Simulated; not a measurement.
# AlPt (P2_13): further runs on one cell

Aim: for AlPt (P2_13) in the cell below, make these runs: field gradients and densities at the nuclei; the cell as listed in the source, atoms relaxed.

Program: an electronic-structure code. Level of theory: DFT r²SCAN, scalar-relativistic, plane waves, PAW. These are calculated values, not measurements.

## Step 1: Starting point

It takes space group P2_13 (No. 198, cubic). Conventional cell: a = 4.878 Å, b = 4.878 Å, c = 4.878 Å, α = 90.00°, β = 90.00°, γ = 90.00°. Al (site symmetry 3) is surrounded by 7 Pt at 2.60 to 2.63 Å. Pt (site symmetry 3) is surrounded by 7 Al at 2.60 to 2.63 Å.

Structure file:

```
CELL_PARAMETERS angstrom
4.87820 0.00000 0.00000
0.00000 4.87820 0.00000
0.00000 0.00000 4.87820
ATOMIC_POSITIONS crystal
Al 0.84414 0.84414 0.84414
Al 0.65586 0.15586 0.34414
Al 0.34414 0.65586 0.15586
Al 0.15586 0.34414 0.65586
Pt 0.15497 0.15497 0.15497
Pt 0.34503 0.84503 0.65497
Pt 0.65497 0.34503 0.84503
Pt 0.84503 0.65497 0.34503
```

An earlier run at r²SCAN left this cell at 14.511 Å³/atom and -0.01 GPa (8×8×8 mesh).

## Step 2: Field gradients and densities at the nuclei

File input.yaml:

```yaml
crystal:
  lattice:
    - [4.8782027729, 0.0, 0.0]
    - [0.0, 4.8782027729, 0.0]
    - [0.0, 0.0, 4.8782027729]
  atoms:
    - { symbol: Al, position: [0.844140561, 0.844140561, 0.844140561] }
    - { symbol: Al, position: [0.655859439, 0.155859439, 0.344140561] }
    - { symbol: Al, position: [0.344140561, 0.655859439, 0.155859439] }
    - { symbol: Al, position: [0.155859439, 0.344140561, 0.655859439] }
    - { symbol: Pt, position: [0.1549655991, 0.1549655991, 0.1549655991] }
    - { symbol: Pt, position: [0.3450344009, 0.8450344009, 0.6549655991] }
    - { symbol: Pt, position: [0.6549655991, 0.3450344009, 0.8450344009] }
    - { symbol: Pt, position: [0.8450344009, 0.6549655991, 0.3450344009] }
basis:
  ecutwfc: 500
  ecutrho_ratio: 4
kpoints:
  mp_grid: { grid: [8, 8, 8] }
hamiltonian:
  xc: r2scan
scf:
  occupations: { method: gaussian, width: 0.05 }
output:
  forces: true
  stress: true
  eigenvalues: true
  efg: { contact_densities: true, quadrupole_moments_barn: { Al: 0.1466 } }
```

Launch:

```console
dft run input.yaml --threads 4 --pin off --max-ram 10240MiB --backend cpu --events-out ev --progress --plain --runs-dir out
```

Log:

```text
Warning: RAYON_NUM_THREADS=4 ignored (pool sized by the plan → 4); use --threads N
Pt: output.efg is read without spin–orbit coupling, which moves field gradients at and beside such atoms by some per cent and up to a factor of two; PAW files take it under magnetization.noncollinear and magnetization.spin_orbit
Engine: dft, x86_64-unknown-linux-gnu
Pseudopotentials: kind: paw
Pseudopotential: Al, paw, valence charge 3, recommended cutoff 500 eV (meta_gga), Al.paw
Pseudopotential: Pt, paw, valence charge 18, recommended cutoff 500 eV (meta_gga), Pt.paw
Functional definition: r2SCAN
  parameter k0 = 0.174
  parameter k1 = 0.065
  parameter a1 = 4.9479
  exchange = r2scan_x(k0 = k0, k1 = k1, a1 = a1)
  correlation = r2scan_c
Crystal: 8 atoms, lattice volume = 116.086 Å³
Basis set: ecut = 500 eV, 2945 PW (Γ), exchange–correlation on 144×144×144 points (64 copies of the dense FFT grid, shifted against one another)
Bands: 51, of which v1, the nominal top of the filled ones, is band 42 counted from 1 (41 counted from 0)
Symmetry: 12 space group operations
Space group: P213 (ITA 198), of the structure as read, at distance tolerance 4.9e-5 Å
k-points: 45 of 512 (time reversal used)
Non-local potential: Al, projectors of the file, l = 0: 2, l = 1: 2, l = 2: 1
Non-local potential: Pt, projectors of the file, l = 0: 3, l = 1: 2, l = 2: 2, l = 3: 1
PAW form: soft (Blöchl's): semilocal exchange-correlation on the pseudo side does not see the compensation charge
PAW frozen core: Al, regenerated for the run's functional (the file was generated under x = pbe(κ = 0.804, μ = 0.2195149727645171), c = pbe(β = 0.06672455060314922))
PAW frozen core: Pt, regenerated for the run's functional (the file was generated under x = pbe(κ = 0.804, μ = 0.2195149727645171), c = pbe(β = 0.06672455060314922))
PAW one-centre angular grid: Al, 302 points (default); XC on 160 Gauss nodes
PAW one-centre angular grid: Pt, 590 points (default); XC on 160 Gauss nodes
Initial density: superposition of atomic densities (neutral atoms: chi_scale 0, normalization atom), corrected by the library's trained network
Initial wavefunctions: pseudopotential atomic-orbital guess
Functional: x = r2scan, c = r2scan; τ floored in thin density (d = 2e-4 eV/Å³)
SCF iter   1: F=—  HF=-52317.656315 eV  |F-HF|=—  |Δ(HF+E_count)|=         —  Δρ=1.47e-2  dr2=3.67e-1  dr2_τ=1.12e-1  ethr=1.77e-3  ⟨swp⟩=7.0  Hψ=9408  notcnv=0  defer=12
preconditioner: auto → Kerker (q_TF=auto, 2.585 Å⁻¹)  [metal: Δε(μ)=0.021 eV  Ē_g=8.651 eV  σ=0.050 eV  W_gap=0.24  n_scr=32 (ndim 8)  ℏωp=24.9 eV  f_vac=0.000  D(μ)=2.84/eV (n_scr^D=18)]
SCF iter   2: F=—  HF=-52317.678190 eV  |F-HF|=—  |Δ(HF+E_count)|=   2.19e-2  Δρ=5.10e-3  dr2=3.92e-2  dr2_τ=9.06e-3  ethr=4.37e-4  ⟨swp⟩=2.7  Hψ=3963  notcnv=0  defer=120
SCF iter   3: F=—  HF=-52317.675086 eV  |F-HF|=—  |Δ(HF+E_count)|=   3.10e-3  Δρ=2.38e-3  dr2=5.87e-3  dr2_τ=1.70e-4  ethr=4.67e-5  ⟨swp⟩=2.2  Hψ=3158  notcnv=0  defer=120
SCF iter   4: F=—  HF=-52317.674435 eV  |F-HF|=—  |Δ(HF+E_count)|=   6.52e-4  Δρ=4.46e-4  dr2=2.70e-4  dr2_τ=1.51e-5  ethr=6.98e-6  ⟨swp⟩=2.1  Hψ=3445  notcnv=0  defer=120
SCF iter   5: F=—  HF=-52317.674447 eV  |F-HF|=—  |Δ(HF+E_count)|=   1.28e-5  Δρ=1.05e-4  dr2=9.37e-6  dr2_τ=1.18e-6  ethr=3.21e-7  ⟨swp⟩=2.0  Hψ=3347  notcnv=0  defer=120
SCF iter   6: F=—  HF=-52317.674461 eV  |F-HF|=—  |Δ(HF+E_count)|=   1.41e-5  Δρ=3.38e-5  dr2=1.34e-6  dr2_τ=7.29e-8  ethr=1.12e-8  ⟨swp⟩=2.0  Hψ=3349  notcnv=0  defer=120
SCF iter   7: F=—  HF=-52317.674463 eV  |F-HF|=—  |Δ(HF+E_count)|=   1.57e-6  Δρ=1.04e-5  dr2=1.59e-7  dr2_τ=3.23e-9  ethr=1.59e-9  ⟨swp⟩=2.0  Hψ=3349  notcnv=0  defer=120
SCF iter   8: F=-52317.674463 eV  HF=-52317.674463 eV  |F-HF|=8.51e-10  |Δ(HF+E_count)|=   2.76e-7  Δρ=2.88e-6  dr2=1.19e-8  dr2_τ=6.86e-10  ethr=1.19e-10  ⟨swp⟩=9.9  Hψ=9697  notcnv=0
SCF 1 converged in 8 iterations: F = -52317.674463 eV  dr2 = 1.19e-8
SCF converged after 8 iterations
Free energy (F): -52317.674463 eV
Harris-Foulkes:  -52317.674463 eV  (|F-HF|=8.51e-10)
Internal energy: -52317.672038 eV  (E = F + TS)
E sigma→0 (E₀):  -52317.673250 eV
Entropy (-TS):   -0.002426 eV (-0.303 meV/atom)
Fermi energy:    16.624431 eV
--- Per-component energies (eV) ---
  E_band       = -944.565218
  E_kinetic    = 2660.488618
  E_local      = -8692.635737  (includes V_loc(G=0)·N_el)
  E_nonlocal   = 838.551642
  E_hartree    = 3426.246356
  E_xc         = -1157.433996
  E_vxc        = -1493.141863  (∫ρ·V_xc dr)
  E_paw        = -39811.665932  (= ΣΔE_a)
  E_vpaw       = -1204.897326  (= ΣTr[D̂ρ^β])
  E_aug_tail   = 0.000604  (compensation charges beyond the density's cutoff)
  E_vtau       = 94.585337  (kinetic-family band-sum trace: ∫τ·v_τ [+ j·A + Jᵃ·Aᵃ] dr)
  E_ewald      = -9580.057181
  E_core_change = -1.166410  (= ΣΔE_core)
  E_smearing   = -0.002426  (= −TS)
  E_closure    = -0.000000  (closes the sum)
  Σ components = -52317.674463   (vs F -52317.674463, Δ=0.00e0)
--- Forces (eV/Å), atoms counted from 1 ---
  atom   1  Al    -0.00112721    -0.00112721    -0.00112721
  atom   2  Al     0.00112721     0.00112721    -0.00112721
  atom   3  Al    -0.00112721     0.00112721     0.00112721
  atom   4  Al     0.00112721    -0.00112721     0.00112721
  atom   5  Pt    -0.00414378    -0.00414378    -0.00414378
  atom   6  Pt     0.00414378     0.00414378    -0.00414378
  atom   7  Pt    -0.00414378     0.00414378     0.00414378
  atom   8  Pt     0.00414378    -0.00414378     0.00414378
  max |Σ_I F_I| component: 7.20e-17 eV/Å
--- Stress (GPa, compression-positive) ---
       -0.008111      -0.000000       0.000000
       -0.000000      -0.008111      -0.000000
        0.000000       0.000000      -0.008111
  P = ⅓ Tr σ = -0.0081 GPa (-0.081 kbar)
--- PAW observables at the nuclei: V_zz in 10²¹ V/m², potentials from the cell's mean, atoms counted from 1 ---
  atom   1  Al V_zz =    -1.108015   η = 0.0000   by run symmetry: allowed   C_q = -3.9277 MHz
            electrostatic potential = -1239.894319 V   contact ρ = 10064.575542 e/Å³
  atom   2  Al V_zz =    -1.108015   η = 0.0000   by run symmetry: allowed   C_q = -3.9277 MHz
            electrostatic potential = -1239.894319 V   contact ρ = 10064.575542 e/Å³
  atom   3  Al V_zz =    -1.108015   η = 0.0000   by run symmetry: allowed   C_q = -3.9277 MHz
            electrostatic potential = -1239.894319 V   contact ρ = 10064.575542 e/Å³
  atom   4  Al V_zz =    -1.108015   η = 0.0000   by run symmetry: allowed   C_q = -3.9277 MHz
            electrostatic potential = -1239.894319 V   contact ρ = 10064.575542 e/Å³
  atom   5  Pt V_zz =    +1.034882   η = 0.0000   by run symmetry: allowed
            electrostatic potential = -16121.126301 V   contact ρ = 12079203.612069 e/Å³
  atom   6  Pt V_zz =    +1.034882   η = 0.0000   by run symmetry: allowed
            electrostatic potential = -16121.126301 V   contact ρ = 12079203.612069 e/Å³
  atom   7  Pt V_zz =    +1.034882   η = 0.0000   by run symmetry: allowed
            electrostatic potential = -16121.126301 V   contact ρ = 12079203.612069 e/Å³
  atom   8  Pt V_zz =    +1.034882   η = 0.0000   by run symmetry: allowed
            electrostatic potential = -16121.126301 V   contact ρ = 12079203.612069 e/Å³
--- Band table (eV; the first three rows and the last of 45) ---
  k-point 0: bands = ["-84.1303", "-84.1230", "-84.1230", "-84.1230", "-37.8335", "-37.8335", "-37.8335", "-37.7838", "-37.7838", "-37.7838", "-37.7686", "-37.7300", "-37.7300", "-37.7030", "-37.7030", "-37.7030", "4.9020", "9.4198", "9.4198", "9.4198", "10.9312", "10.9312", "10.9312", "11.4475", "11.4475", "11.4475", "11.8559", "12.3404", "12.3404", "12.4100", "12.4100", "12.4100", "13.3634", "13.3634", "13.3634", "14.4407", "14.4407", "14.7920", "14.7920", "14.7920", "16.4193", "16.4193", "16.4193", "21.1805", "21.1805", "21.1805", "21.2572", "21.2572", "21.6237", "22.1789", "22.1789"]
  k-point 1: bands = ["-84.1301", "-84.1238", "-84.1229", "-84.1224", "-37.8390", "-37.8344", "-37.8259", "-37.7934", "-37.7864", "-37.7718", "-37.7702", "-37.7292", "-37.7276", "-37.7048", "-37.7046", "-37.7024", "5.0233", "9.1058", "9.4477", "9.5527", "10.7806", "10.8731", "11.0385", "11.2565", "11.4022", "11.7997", "11.9773", "12.0401", "12.0868", "12.2826", "12.5551", "12.7359", "13.2542", "13.3852", "13.6049", "14.3629", "14.3851", "14.4069", "14.7572", "15.2811", "15.9895", "16.3158", "17.2676", "20.2334", "20.5381", "20.6960", "20.7288", "21.2388", "21.6024", "22.1840", "22.3971"]
  k-point 2: bands = ["-84.1295", "-84.1249", "-84.1227", "-84.1221", "-37.8421", "-37.8367", "-37.8172", "-37.7989", "-37.7925", "-37.7750", "-37.7585", "-37.7275", "-37.7220", "-37.7089", "-37.7075", "-37.7033", "5.3821", "8.4717", "9.5098", "9.6324", "10.5334", "10.7713", "11.1919", "11.3529", "11.3607", "11.7601", "11.7870", "12.0203", "12.0732", "12.4833", "12.6042", "13.0365", "13.2169", "13.4342", "13.9031", "14.0310", "14.2401", "14.2597", "14.9052", "15.1271", "16.0379", "16.1771", "18.1445", "19.4368", "19.5516", "20.0541", "20.2230", "21.3144", "21.8582", "22.0882", "22.5623"]
  k-point 44: bands = ["-84.1248", "-84.1248", "-84.1248", "-84.1248", "-37.8305", "-37.8305", "-37.8305", "-37.8305", "-37.7628", "-37.7628", "-37.7628", "-37.7628", "-37.7047", "-37.7047", "-37.7047", "-37.7047", "8.9330", "8.9330", "8.9330", "8.9330", "10.3637", "10.3637", "10.3637", "10.3637", "11.5761", "11.5761", "11.5761", "11.5761", "12.0739", "12.0739", "12.0739", "12.0739", "13.7731", "13.7731", "13.7731", "13.7731", "14.0273", "14.0273", "14.0273", "14.0273", "15.7971", "15.7971", "15.7971", "15.7971", "23.7410", "23.7410", "23.7410", "23.7410", "24.2479", "24.2479", "24.2479"]
```

Run time: 11 s. Hardware: 4 threads of Intel Xeon Platinum 8375C at 2.90GHz (Ice Lake), shared host; peak memory 0.77 GiB.

Read off: volume 14.511 Å³/atom, pressure -0.01 GPa, a metal on this mesh.

```csv
site,Vzz (10²¹ V/m²),η,isotope,CQ (MHz)
Al1,-1.108,0.00,27Al,-3.93
Al2,-1.108,0.00,27Al,-3.93
Al3,-1.108,0.00,27Al,-3.93
Al4,-1.108,0.00,27Al,-3.93
Pt5,1.035,0.00,-,-
Pt6,1.035,0.00,-,-
Pt7,1.035,0.00,-,-
Pt8,1.035,0.00,-,-
```

[end of part 1 of 2]
